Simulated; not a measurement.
# N on a SiC(100) slab cut from the P6_3mc phase: a line through a two-coordinate scan, part 3 of 4

How does the energy of N on a SiC(100) slab cut from the P6_3mc phase (8 atoms of substrate and one adsorbate in a 1 × 1 cell) vary with height of N9 above the plane of C8, at position of N9 along the diagonal of the surface cell, from above C8 = 1.47 Å?

DFT LDA, scalar-relativistic, plane waves, PAW. Earlier steps stand in the parts before.

## Step 6: Point (1.47 Å, 2.03 Å)

File input.yaml:

```yaml
crystal:
  lattice:
    - [3.0563072972, 0.0, 0.0]
    - [0.0, 5.0163291782, 0.0]
    - [0.0, 0.0, 20.4250251279]
  atoms:
    - { symbol: Si, position: [0.0, 0.9953970936, 0.1958381924] }
    - { symbol: C, position: [0.0, 0.6196029064, 0.1958381924] }
    - { symbol: Si, position: [0.5, 0.4953970936, 0.2390342185] }
    - { symbol: C, position: [0.5, 0.1196029064, 0.2390342185] }
    - { symbol: Si, position: [0.5, 0.9933394627, 0.3292347769] }
    - { symbol: C, position: [0.5, 0.6245248131, 0.3294620292] }
    - { symbol: Si, position: [0.0, 0.4657447869, 0.3562293512] }
    - { symbol: C, position: [0.0, 0.1236384371, 0.3635258748] }
    - { symbol: "N", position: [0.25, 0.3736384371, 0.4629137574], spin: 3.0 }
basis:
  ecutwfc: 420
kpoints:
  mp_grid: { grid: [9, 6, 1] }
hamiltonian:
  xc: lda
  pseudopotentials: { kind: paw, paw: { folder: soft_1 } }
scf:
  occupations: { method: gaussian, width: 0.05 }
output:
  forces: true
  eigenvalues: true
  populations: true
magnetization:
  spin_polarized: true
efield:
  axis: 3
  dipole_correction: true
  ramp_width: 0.04
```

The run is started by

```sh
dft run input.yaml --threads 1 --pin off --max-ram 3072MiB --backend cpu --events-out ev --progress --plain --runs-dir out
```

The program printed:

```text
Warning: <dir> the record states the generating functional pbe (its physics header spells it `PBE`), which answers neither for hamiltonian.xc's functional nor for the lda family's — results may be inconsistent (PPs are generated against a specific XC)
Warning: <dir> the record states the generating functional pbe (its physics header spells it `PBE`), which answers neither for hamiltonian.xc's functional nor for the lda family's — results may be inconsistent (PPs are generated against a specific XC)
Warning: <dir> the record states the generating functional pbe (its physics header spells it `PBE`), which answers neither for hamiltonian.xc's functional nor for the lda family's — results may be inconsistent (PPs are generated against a specific XC)
Warning: RAYON_NUM_THREADS=1 ignored (pool sized by the plan → 1); use --threads N
Engine: dft, x86_64-unknown-linux-gnu
Pseudopotentials: kind: paw
Pseudopotential: Si, paw, valence charge 4, recommended cutoff 420 eV (normal), <dir>
Pseudopotential: C, paw, valence charge 4, recommended cutoff 420 eV (normal), <dir>
Pseudopotential: N, paw, valence charge 5, recommended cutoff 420 eV (normal), <dir>
Functional definition: SPW92
  exchange = slater_x
  correlation = pw_c
Crystal: 9 atoms, lattice volume = 313.145 Å³
Basis set: ecut = 420 eV, 6091 PW (Γ)
Bands: 29, of which v1, the nominal top of the filled ones, is band 19 counted from 1 (18 counted from 0)
Symmetry: 1 space group operations
k-points: 28 of 54 (time reversal used)
Non-local potential: Si, projectors of the file, l = 0: 2, l = 1: 2, l = 2: 1
Non-local potential: C, projectors of the file, l = 0: 2, l = 1: 2, l = 2: 1
Non-local potential: N, projectors of the file, l = 0: 2, l = 1: 2, l = 2: 1
PAW form: soft (Blöchl's): semilocal exchange-correlation on the pseudo side does not see the compensation charge
PAW frozen core: Si, regenerated for the run's functional, and the local potential with it (the file was generated under x = pbe(κ = 0.804, μ = 0.2195149727645171), c = pbe(β = 0.06672455060314922))
PAW frozen core: C, regenerated for the run's functional, and the local potential with it (the file was generated under x = pbe(κ = 0.804, μ = 0.2195149727645171), c = pbe(β = 0.06672455060314922))
PAW frozen core: N, regenerated for the run's functional, and the local potential with it (the file was generated under x = pbe(κ = 0.804, μ = 0.2195149727645171), c = pbe(β = 0.06672455060314922))
PAW one-centre angular grid: Si, 110 points (default); XC on 64 Gauss nodes
PAW one-centre angular grid: C, 110 points (default); XC on 64 Gauss nodes
PAW one-centre angular grid: N, 110 points (default); XC on 64 Gauss nodes
Initial density: superposition of atomic densities (neutral atoms: chi_scale 0, normalization atom)
Starting moments: Σ|m| = 3 μB on 1 of 9 sites
Initial wavefunctions: pseudopotential atomic-orbital guess
Functional: x = slater, c = lda
SCF iter   1: F=—  HF=-3781.093152 eV  |F-HF|=—  |Δ(HF+E_count)|=         —  Δρ=4.31e-2 (↑4.31e-2 ↓4.15e-2)  dr2=3.41e1  dr2_m=4.67e-2  M=3.000 μB ∫|m|=3.002 μB  β_m=0.30  ethr=3.10e-3  p=-0.000 e·Å  D=-4.80e-7 V/Å  ΔV_dip=0.00 eV  dr2_dipole=3.36e-3  V_vac-E_F(+/−)=8.01/8.01 eV  ⟨swp⟩=10.2  Hψ=12313  notcnv=0  defer=31
efield: sawtooth ramp at fractional position 0.8094 (placed from the atoms, in the widest stretch of the axis that holds none; the zero of the levels goes with the place), width 0.0400; the density the first Hamiltonian is built on has a dipole p = -0.000 e·Å; the dipole correction subtracts the counter field D = -4.80e-7 V/Å, which shifts the + side's vacuum level by +0.00 eV against the − side's; the planar-averaged density in the ramp window peaks in size at 9.6e-7 e/Å³
preconditioner: auto → Resta (q_TF=auto, 1.911 Å⁻¹)  ε∞=2.2  [insulator: Δε(μ)=1.152 eV  Ē_g=11.776 eV  σ=0.050 eV  W_gap=1.00  n_scr=30 (ndim 8)  ℏωp=12.8 eV  f_vac=0.582  D(μ)=0.00/eV (n_scr^D=0)  ε∞_Penn≈2.2  vacuum switching on, ρ_ref=1.0e-2 e/Å³]
spin=Collinear: Resta preconditioning applied to the charge; magnetization (m = ρ↑ − ρ↓) channel mixes plain (no charge-response kernel on spin).
SCF iter   2: F=—  HF=-3772.769768 eV  |F-HF|=—  |Δ(HF+E_count)|=    8.32e0  Δρ=1.77e-2 (↑1.77e-2 ↓1.76e-2)  dr2=4.39e0  dr2_m=5.87e-2  M=2.985 μB ∫|m|=2.999 μB  β_m=0.30  ethr=3.10e-3  p=-0.014 e·Å  D=-8.37e-3 V/Å  ΔV_dip=0.17 eV  dr2_dipole=4.87e-3  V_vac-E_F(+/−)=6.77/6.60 eV  ⟨swp⟩=5.2  Hψ=4776  notcnv=0  defer=315  κ⁻¹=1.0e0(r=1)
SCF iter   3: F=—  HF=-3771.723196 eV  |F-HF|=—  |Δ(HF+E_count)|=    1.05e0  Δρ=1.30e-2 (↑9.68e-3 ↓1.30e-2)  dr2=1.10e0  dr2_m=1.16e-1  M=2.452 μB ∫|m|=2.573 μB  β_m=0.30  ethr=3.10e-3  p=-0.049 e·Å  D=-2.86e-2 V/Å  ΔV_dip=0.58 eV  dr2_dipole=4.81e-2  V_vac-E_F(+/−)=6.18/5.60 eV  ⟨swp⟩=3.1  Hψ=3505  notcnv=0  defer=301  κ⁻¹=1.7e-2(r=2)
SCF iter   4: F=—  HF=-3771.733427 eV  |F-HF|=—  |Δ(HF+E_count)|=   1.02e-2  Δρ=8.65e-3 (↑8.65e-3 ↓5.49e-3)  dr2=1.61e0  dr2_m=2.67e-2  M=2.836 μB ∫|m|=2.868 μB  β_m=1.00  ethr=2.97e-3  p=-0.143 e·Å  D=-8.29e-2 V/Å  ΔV_dip=1.69 eV  dr2_dipole=4.03e-1  V_vac-E_F(+/−)=6.92/5.22 eV  ⟨swp⟩=3.5  Hψ=2383  notcnv=0  defer=285  κ⁻¹=1.6e-2(r=3)
SCF iter   5: F=—  HF=-3771.629170 eV  |F-HF|=—  |Δ(HF+E_count)|=   1.04e-1  Δρ=5.09e-3 (↑5.09e-3 ↓3.91e-3)  dr2=4.95e-1  dr2_m=2.76e-3  M=2.794 μB ∫|m|=2.833 μB  β_m=0.30  ethr=2.97e-3  p=-0.097 e·Å  D=-5.62e-2 V/Å  ΔV_dip=1.15 eV  dr2_dipole=1.21e-2  V_vac-E_F(+/−)=6.66/5.51 eV  ⟨swp⟩=2.1  Hψ=2016  notcnv=0  defer=280  κ⁻¹=8.6e-3(r=4)
SCF iter   6: F=—  HF=-3771.562764 eV  |F-HF|=—  |Δ(HF+E_count)|=   6.64e-2  Δρ=3.13e-3 (↑3.13e-3 ↓2.27e-3)  dr2=9.62e-2  dr2_m=4.58e-3  M=2.691 μB ∫|m|=2.753 μB  β_m=1.20  ethr=1.34e-3  p=-0.103 e·Å  D=-5.94e-2 V/Å  ΔV_dip=1.21 eV  dr2_dipole=8.71e-3  V_vac-E_F(+/−)=6.50/5.29 eV  ⟨swp⟩=2.0  Hψ=1693  notcnv=0  defer=280
Mixer restart at iter 6: flushing history
spin-set hold released at iteration 6 (site moments contracting): the magnetisation degrees of freedom join the quasi-Newton model from the next iteration; the mixer history was flushed
SCF iter   7: F=—  HF=-3771.582361 eV  |F-HF|=—  |Δ(HF+E_count)|=   1.96e-2  Δρ=4.03e-3 (↑2.38e-3 ↓4.03e-3)  dr2=4.08e-1  dr2_m=1.16e-2  M=2.386 μB ∫|m|=2.542 μB  β_m=1.20  ethr=2.60e-4  p=-0.077 e·Å  D=-4.43e-2 V/Å  ΔV_dip=0.90 eV  dr2_dipole=1.53e-1  V_vac-E_F(+/−)=6.37/5.46 eV  ⟨swp⟩=3.4  Hψ=2712  notcnv=0  defer=290  κ⁻¹=1.0e0(r=1)
density mixer auto → broyden: no gap read (density of states about μ 0.82 of a free-electron gas's, 30 screened modes)
SCF iter   8: F=—  HF=-3771.562983 eV  |F-HF|=—  |Δ(HF+E_count)|=   1.94e-2  Δρ=1.83e-3 (↑1.83e-3 ↓1.66e-3)  dr2=2.44e-2  dr2_m=1.57e-3  M=2.496 μB ∫|m|=2.612 μB  β_m=1.20  ethr=2.60e-4  p=-0.105 e·Å  D=-6.06e-2 V/Å  ΔV_dip=1.24 eV  dr2_dipole=1.10e-3  V_vac-E_F(+/−)=6.49/5.25 eV  ⟨swp⟩=2.9  Hψ=1964  notcnv=0  defer=284  κ⁻¹=1.5e-2(r=2)
SCF iter   9: F=—  HF=-3771.561564 eV  |F-HF|=—  |Δ(HF+E_count)|=   1.42e-3  Δρ=1.27e-3 (↑1.27e-3 ↓1.24e-3)  dr2=1.50e-2  dr2_m=3.87e-4  M=2.476 μB ∫|m|=2.601 μB  β_m=1.20  ethr=6.60e-5  p=-0.106 e·Å  D=-6.14e-2 V/Å  ΔV_dip=1.25 eV  dr2_dipole=2.51e-3  V_vac-E_F(+/−)=6.52/5.26 eV  ⟨swp⟩=1.8  Hψ=1756  notcnv=0  defer=265  κ⁻¹=2.1e-3(r=3)
SCF iter  10: F=—  HF=-3771.559680 eV  |F-HF|=—  |Δ(HF+E_count)|=   1.88e-3  Δρ=5.48e-4 (↑4.60e-4 ↓5.48e-4)  dr2=2.62e-3  dr2_m=1.03e-4  M=2.474 μB ∫|m|=2.603 μB  β_m=1.20  ethr=4.06e-5  p=-0.116 e·Å  D=-6.72e-2 V/Å  ΔV_dip=1.37 eV  dr2_dipole=2.90e-4  V_vac-E_F(+/−)=6.57/5.20 eV  ⟨swp⟩=2.3  Hψ=2260  notcnv=0  defer=265  κ⁻¹=4.4e-4(r=4)
SCF iter  11: F=—  HF=-3771.559691 eV  |F-HF|=—  |Δ(HF+E_count)|=   1.06e-5  Δρ=1.48e-4 (↑1.48e-4 ↓1.07e-4)  dr2=1.34e-4  dr2_m=1.83e-5  M=2.469 μB ∫|m|=2.599 μB  β_m=1.20  ethr=7.09e-6  p=-0.116 e·Å  D=-6.73e-2 V/Å  ΔV_dip=1.37 eV  dr2_dipole=1.24e-6  V_vac-E_F(+/−)=6.57/5.19 eV  ⟨swp⟩=2.3  Hψ=2184  notcnv=0  defer=265  κ⁻¹=7.9e-5(r=5)
SCF iter  12: F=—  HF=-3771.559744 eV  |F-HF|=—  |Δ(HF+E_count)|=   5.29e-5  Δρ=7.31e-5 (↑7.11e-5 ↓7.31e-5)  dr2=9.82e-5  dr2_m=3.32e-6  M=2.478 μB ∫|m|=2.605 μB  β_m=1.20  ethr=3.63e-7  p=-0.116 e·Å  D=-6.73e-2 V/Å  ΔV_dip=1.37 eV  dr2_dipole=1.94e-5  V_vac-E_F(+/−)=6.56/5.19 eV  ⟨swp⟩=2.4  Hψ=2525  notcnv=0  defer=265  κ⁻¹=2.7e-5(r=6)
SCF iter  13: F=—  HF=-3771.559814 eV  |F-HF|=—  |Δ(HF+E_count)|=   7.05e-5  Δρ=3.55e-5 (↑3.53e-5 ↓3.55e-5)  dr2=1.04e-5  dr2_m=4.58e-8  M=2.477 μB ∫|m|=2.604 μB  β_m=1.20  ethr=2.65e-7  p=-0.116 e·Å  D=-6.70e-2 V/Å  ΔV_dip=1.37 eV  dr2_dipole=7.01e-7  V_vac-E_F(+/−)=6.56/5.19 eV  ⟨swp⟩=1.1  Hψ=1547  notcnv=0  defer=263  κ⁻¹=2.8e-6(r=7)
SCF iter  14: F=—  HF=-3771.559816 eV  |F-HF|=—  |Δ(HF+E_count)|=   2.01e-6  Δρ=1.26e-5 (↑1.26e-5 ↓1.18e-5)  dr2=1.97e-6  dr2_m=7.08e-8  M=2.475 μB ∫|m|=2.602 μB  β_m=1.20  ethr=2.82e-8  p=-0.116 e·Å  D=-6.70e-2 V/Å  ΔV_dip=1.37 eV  dr2_dipole=2.11e-7  V_vac-E_F(+/−)=6.55/5.19 eV  ⟨swp⟩=2.3  Hψ=2358  notcnv=0  defer=263  κ⁻¹=4.1e-7(r=8)
SCF iter  15: F=—  HF=-3771.559816 eV  |F-HF|=—  |Δ(HF+E_count)|=   9.51e-8  Δρ=7.00e-6 (↑7.00e-6 ↓6.93e-6)  dr2=3.82e-7  dr2_m=4.48e-9  M=2.475 μB ∫|m|=2.602 μB  β_m=1.20  ethr=5.32e-9  p=-0.116 e·Å  D=-6.70e-2 V/Å  ΔV_dip=1.37 eV  dr2_dipole=1.90e-9  V_vac-E_F(+/−)=6.55/5.19 eV  ⟨swp⟩=2.3  Hψ=2232  notcnv=0  defer=263  κ⁻¹=5.0e-7(r=8)
iter 16 did not close the SCF: its close was put off for the exchange–correlation potential of the local minority spin (scf_convergence_deferred on its scf_iter line)
SCF iter  16: F=-3771.559816 eV  HF=-3771.559816 eV  |F-HF|=4.09e-8  |Δ(HF+E_count)|=   1.23e-7  Δρ=2.25e-6 (↑2.17e-6 ↓2.25e-6)  dr2=7.06e-8  dr2_m=1.94e-9  M=2.476 μB ∫|m|=2.603 μB  β_m=1.20  ethr=2.70e-10  p=-0.116 e·Å  D=-6.70e-2 V/Å  ΔV_dip=1.37 eV  dr2_dipole=1.04e-8  V_vac-E_F(+/−)=6.55/5.19 eV  ⟨swp⟩=17.4  Hψ=13083  notcnv=0  κ⁻¹=1.0e-6(r=8)
iter 17 met the thresholds in force, and the SCF goes on: an eigenvalue changes by 2.31 meV, over its tolerance of 1.00 meV (output.eigenvalues, Limitations)
SCF iter  17: F=-3771.559816 eV  HF=-3771.559816 eV  |F-HF|=1.87e-9  |Δ(HF+E_count)|=   2.76e-7  Δρ=9.50e-7 (↑9.31e-7 ↓9.50e-7)  dr2=7.95e-9  dr2_m=4.93e-11  M=2.476 μB ∫|m|=2.603 μB  β_m=1.20  ethr=1.91e-10  p=-0.116 e·Å  D=-6.70e-2 V/Å  ΔV_dip=1.37 eV  dr2_dipole=1.17e-11  V_vac-E_F(+/−)=6.55/5.19 eV  ⟨swp⟩=4.4  Hψ=5429  notcnv=0  κ⁻¹=3.5e-7(r=8)
iter 18 met the thresholds in force, and the SCF goes on: an eigenvalue changes by 10.66 meV, over its tolerance of 1.00 meV (output.eigenvalues, Limitations)
SCF iter  18: F=-3771.559816 eV  HF=-3771.559816 eV  |F-HF|=3.50e-10  |Δ(HF+E_count)|=   2.55e-9  Δρ=3.65e-7 (↑3.65e-7 ↓3.48e-7)  dr2=1.55e-9  dr2_m=2.20e-11  M=2.476 μB ∫|m|=2.603 μB  β_m=1.00  ethr=2.15e-11  p=-0.116 e·Å  D=-6.70e-2 V/Å  ΔV_dip=1.37 eV  dr2_dipole=1.14e-10  V_vac-E_F(+/−)=6.55/5.19 eV  ⟨swp⟩=1.1  Hψ=4227  notcnv=0
Mixer restart at iter 18: flushing history
SCF iter  19: F=-3771.559816 eV  HF=-3771.559816 eV  |F-HF|=2.10e-7  |Δ(HF+E_count)|=   9.90e-9  Δρ=1.86e-6 (↑8.87e-7 ↓1.86e-6)  dr2=1.56e-7  dr2_m=1.67e-9  M=2.476 μB ∫|m|=2.603 μB  β_m=1.00  ethr=4.18e-12  p=-0.116 e·Å  D=-6.70e-2 V/Å  ΔV_dip=1.37 eV  dr2_dipole=6.07e-8  V_vac-E_F(+/−)=6.55/5.19 eV  ⟨swp⟩=2.7  Hψ=2748  notcnv=0  κ⁻¹=1.0e0(r=1)
iter 20 met the thresholds in force, and the SCF goes on: an eigenvalue changes by 10.68 meV, over its tolerance of 1.00 meV (output.eigenvalues, Limitations)
SCF iter  20: F=-3771.559816 eV  HF=-3771.559816 eV  |F-HF|=1.14e-8  |Δ(HF+E_count)|=   8.80e-9  Δρ=3.39e-7 (↑3.39e-7 ↓2.86e-7)  dr2=8.90e-9  dr2_m=1.74e-11  M=2.476 μB ∫|m|=2.603 μB  β_m=1.00  ethr=4.18e-12  p=-0.116 e·Å  D=-6.70e-2 V/Å  ΔV_dip=1.37 eV  dr2_dipole=2.85e-9  V_vac-E_F(+/−)=6.55/5.19 eV  ⟨swp⟩=1.2  Hψ=4761  notcnv=0  κ⁻¹=5.9e-3(r=2)
iter 21 met the thresholds in force, and the SCF goes on: an eigenvalue changes by 6.96 meV, over its tolerance of 1.00 meV (output.eigenvalues, Limitations)
SCF iter  21: F=-3771.559816 eV  HF=-3771.559816 eV  |F-HF|=4.32e-9  |Δ(HF+E_count)|=  1.76e-10  Δρ=3.59e-7 (↑3.35e-7 ↓3.59e-7)  dr2=4.60e-9  dr2_m=4.31e-11  M=2.476 μB ∫|m|=2.603 μB  β_m=1.00  ethr=4.18e-12  p=-0.116 e·Å  D=-6.70e-2 V/Å  ΔV_dip=1.37 eV  dr2_dipole=1.08e-10  V_vac-E_F(+/−)=6.55/5.19 eV  ⟨swp⟩=1.2  Hψ=4411  notcnv=0  κ⁻¹=1.3e-3(r=3)
SCF iter  22: F=-3771.559816 eV  HF=-3771.559816 eV  |F-HF|=1.03e-10  |Δ(HF+E_count)|=  5.65e-10  Δρ=7.61e-8 (↑7.61e-8 ↓7.34e-8)  dr2=1.19e-10  dr2_m=7.02e-13  M=2.476 μB ∫|m|=2.603 μB  ethr=4.18e-12  p=-0.116 e·Å  D=-6.70e-2 V/Å  ΔV_dip=1.37 eV  dr2_dipole=3.36e-15  V_vac-E_F(+/−)=6.55/5.19 eV  ⟨swp⟩=1.5  Hψ=4060  notcnv=0
SCF 1 converged in 22 iterations: F = -3771.559816 eV  dr2 = 1.19e-10
this state was not tested for a lower state beside it, because the mixer in use, unlike msr1, does not test its closes by its own steps (another_mixer; see scf.mixing.algorithm and scf.lower_state_search)
SCF converged after 22 iterations
an eigenvalue changed by more than its tolerance at an iteration that met the thresholds in force, so the SCF went on 4 times, its first undamped step at iteration 18: the last check found none over its tolerance
Magnetization: 2.4756 μB (19.7378 up, 17.2622 down)
Absolute magnetization: 2.6048 μB (∫|ρ↑−ρ↓|, with the PAW one-centre terms)
Spin contamination: 0.1415 ħ² per cell (⟨S²⟩ above its minimum at these occupations)
Per-site moments (μB) at R_I (Å): [(0.01328921937101261, 0.7719231606960638), (0.005007220506584385, 0.7719231606960638), (0.002712402405463088, 0.7719231606960638), (-0.008522821406830828, 0.7719231606960638), (0.006114879088690312, 0.743991673239543), (0.028596146896761404, 0.7457654070503827), (-0.005763652433109321, 0.7105630282513888), (0.031001909537524585, 0.7105630282513888), (1.9524216721715144, 0.9713888480640775)]
Free energy (F): -3771.559816 eV
Harris-Foulkes:  -3771.559816 eV  (|F-HF|=1.03e-10)
Internal energy: -3771.555761 eV  (E = F + TS)
E sigma→0 (E₀):  -3771.557788 eV
Entropy (-TS):   -0.004055 eV (-0.451 meV/atom)
Fermi energy:    -1.411032 eV
Dipole field:    D = -0.067000 V/Å  (p = -0.115947 e·Å, saw-weighted, corrected)
Work function:   Φ+ = 6.5537 eV   Φ− = 5.1852 eV
Levels:          The Fermi level and band energies are counted from a zero that moves with the ramp; work functions are not
--- Per-component energies (eV) ---
  E_band       = -281.375428
  E_kinetic    = 640.602129
  E_local      = -13786.183685  (includes V_loc(G=0)·N_el)
  E_nonlocal   = 231.040388
  E_hartree    = 6596.954889
  E_xc         = -469.071904
  E_vxc        = -497.534488  (∫ρ·V_xc dr)
  E_paw        = -2427.192352  (= ΣΔE_a)
  E_vpaw       = -62.014869  (= ΣTr[D̂ρ^β])
  E_aug_tail   = 0.000893  (compensation charges beyond the density's cutoff)
  E_efield     = 0.003884  (sawtooth field / dipole correction)
  E_vefield    = -1.195887  (∫n·V_field dr)
  E_ewald      = 5441.621300
  E_core_change = 0.668697  (= ΣΔE_core)
  E_smearing   = -0.004055  (= −TS)
  E_closure    = -0.000000  (closes the sum)
  Σ components = -3771.559816   (vs F -3771.559816, Δ=0.00e0)
--- Forces (eV/Å), atoms counted from 1 ---
  atom   1  Si    -0.00192712    -2.07124394     1.99216131
  atom   2  C     -0.00798492     1.18141335     1.49526987
  atom   3  Si     0.01486898     0.75850120    -2.51473877
  atom   4  C      0.03837593     0.31644771    -0.95981693
  atom   5  Si    -0.05108961    -0.44512895     0.12317317
  atom   6  C      0.07179857    -0.06501125    -0.42592835
  atom   7  Si     0.32196145     0.68134026     2.15170934
  atom   8  C     -0.01128185    -0.84722853    -0.66475460
  atom   9  N     -0.37471606     0.49092803    -1.19691977
  max |Σ_I F_I| component: 1.55e-4 eV/Å
--- Band table (eV; the first three rows and the last of 56) ---
  k-point 0 ↑: bands = ["-17.1638", "-15.4632", "-14.6430", "-13.4063", "-11.7434", "-10.3776", "-9.3409", "-7.6407", "-5.9752", "-5.3514", "-5.1116", "-3.8859", "-3.7796", "-3.4016", "-3.2261", "-3.1376", "-2.6162", "-2.1634", "-1.8536", "-1.4256", "-0.1849", "1.5689", "2.2075", "2.5293", "3.4506", "3.9332", "4.7674", "4.8757", "5.0357"]
  k-point 1 ↑: bands = ["-17.0372", "-15.4205", "-14.6138", "-13.8925", "-12.1602", "-9.6528", "-9.1554", "-7.1091", "-6.4933", "-5.2437", "-4.8762", "-3.9886", "-3.8259", "-3.4255", "-3.3224", "-3.1974", "-2.6074", "-2.3884", "-2.0005", "-1.4461", "-0.2396", "1.6313", "1.9785", "2.5855", "3.5576", "3.9300", "4.5795", "4.8933", "5.1390"]
  k-point 2 ↑: bands = ["-16.6766", "-15.4054", "-14.9011", "-14.1877", "-12.9394", "-8.8100", "-8.1496", "-7.2788", "-5.9058", "-5.0011", "-4.8474", "-4.4693", "-4.0082", "-3.8211", "-3.4445", "-3.3387", "-2.5980", "-2.5147", "-2.3355", "-1.6364", "-0.4520", "1.8483", "1.9943", "2.8209", "3.6192", "4.0497", "4.3483", "5.0058", "5.2210"]
  k-point 27 ↓: bands = ["-14.6657", "-13.2357", "-12.8372", "-12.0913", "-11.2877", "-9.5812", "-9.1215", "-8.7073", "-7.5821", "-7.0699", "-6.3304", "-5.6953", "-5.3167", "-4.6203", "-4.0557", "-3.2906", "-2.4482", "-1.4851", "-0.9000", "-0.3229", "0.4210", "1.6025", "2.5713", "3.0770", "3.7791", "4.1502", "4.8107", "5.7412", "6.1614"]
--- Löwdin populations: 9 sites ---
  site symbol       q [e]    m [muB]
     0     Si      3.1183     0.0701
     1      C      4.8026     0.0039
     2     Si      3.0332     0.0042
     3      C      4.8764    -0.0154
     4     Si      2.9519     0.0181
     5      C      4.9203     0.0433
     6     Si      2.9144    -0.0579
     7      C      4.8075     0.0409
     8      N      5.1424     2.3604
  spilling = 0.011704 (of n_electrons = 37.000000)
```

Wall time 92 s (1 thread of Intel Xeon Platinum 8488C (Sapphire Rapids), shared host); peak memory 0.71 GiB.

Read from this run: work function 6.55 eV (top face), 5.19 eV (bottom face); dipole along +c -0.116 e·Å per cell.

## Step 7: The run at (1.47 Å, 2.53 Å)

Changes to input.yaml since step 6:

```diff
@@ -14,3 +14,3 @@
     - { symbol: C, position: [0.0, 0.1236384371, 0.3635258748] }
-    - { symbol: "N", position: [0.25, 0.3736384371, 0.4629137574], spin: 3.0 }
+    - { symbol: "N", position: [0.25, 0.3736384371, 0.4873935315], spin: 3.0 }
 basis:
```

The run is started by

```sh
dft run input.yaml --threads 1 --pin off --max-ram 3072MiB --backend cpu --events-out ev --progress --plain --runs-dir out
```

The program printed, shortened:

```text
[...]
this state was not tested for a lower state beside it, because the mixer in use, unlike msr1, does not test its closes by its own steps (another_mixer; see scf.mixing.algorithm and scf.lower_state_search)
SCF converged after 21 iterations
[...]
--- Band table (eV; the first three rows and the last of 56) ---
[...]
--- Löwdin populations: 9 sites ---
  site symbol       q [e]    m [muB]
     0     Si      3.1047     0.0097
     1      C      4.8133     0.0429
     2     Si      3.0286    -0.0010
     3      C      4.8869     0.0132
     4     Si      2.9468     0.0012
     5      C      4.9308     0.0169
     6     Si      2.9455    -0.0434
     7      C      4.8590     0.1499
     8      N      5.0668     2.8007
  spilling = 0.011284 (of n_electrons = 37.000000)
```

It took 91 s on 1 thread of Intel Xeon Platinum 8488C (Sapphire Rapids), shared host; peak memory 0.72 GiB.

From the log: gap on the mesh 0.13 eV (a mesh can miss band crossings, so it may be none); dipole along +c -0.071 e·Å per cell.

[end of part 3 of 4]
